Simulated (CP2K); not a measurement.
**Si under changes of volume**

One of the cells (20.165 Å³/atom); the others are scaled copies at fixed shape and fractional positions:

```xyz
2
Lattice="3.8493 0.0000 0.0000 1.9246 3.3336 0.0000 1.9246 1.1112 3.1429" Properties=species:S:1:pos:R:3 pbc="T T T"
Si    3.8493    2.2224    1.5715
Si    5.7739    3.3336    2.3572
```

| Property | Result |
| --- | --- |
| Program | CP2K 2026.2 |
| Functional | r2SCAN |
| Potentials or basis | POTENTIAL_UZH Si GTH-SCAN-q4; TZVP-MOLOPT-SCAN-GTH basis |
| Density cutoff | 9184 eV |
| k mesh | 8 × 8 × 8 |
| Occupations | fermi-dirac, width 0.1 eV |
| Spin | no spin polarisation |

```tsv
volume (Å³/atom)	energy over the lowest point (meV/atom)	pressure (GPa)	gap on the mesh (eV)
18.955	15.87	5.5	0.83
19.358	?	?	?
19.761	0.00	1.0	0.90
20.165	0.00	-1.0	0.94
20.568	4.61	-2.7	0.97
20.971	13.36	-4.2	1.00
21.375	25.83	-5.6	1.03
```

Problem. What does the run at 19.358 Å³/atom give?

Solution. Energy over the lowest point 5.10 meV/atom; pressure 3.1 GPa; gap on the mesh 0.87 eV.

Worked out: A Birch-Murnaghan fit of order 3 (a polynomial in V^(-2/3)) to the other rows has its minimum at 19.96 Å³/atom with B0 = V·E''(V) = 95 GPa and B' = 4.3. It gives 5.09 meV/atom at 19.358 Å³/atom, against the run's 5.10, and -dE/dV = 3.1 GPa, against 3.1. A straight line through the other rows of the gap, of slope 1.67 eV per unit of ln V, gives 0.87 eV, against the run's 0.87.

Energies are extrapolated to zero smearing.

Caveats: the basis of atomic orbitals isn't converged, which shifts pressures, moduli and gaps.

A mesh can miss the band edges.

Timing: 7 timed runs behind this (r2SCAN single point; inputs of 2 atoms) took 46 to 66 s of wall time each (median 63 s), on one thread of Arm Neoverse V2. Launch command: `OMP_NUM_THREADS=1 cp2k.psmp -i si_eos.inp -o si_eos.out`. The hosts were shared, so the times are rough.
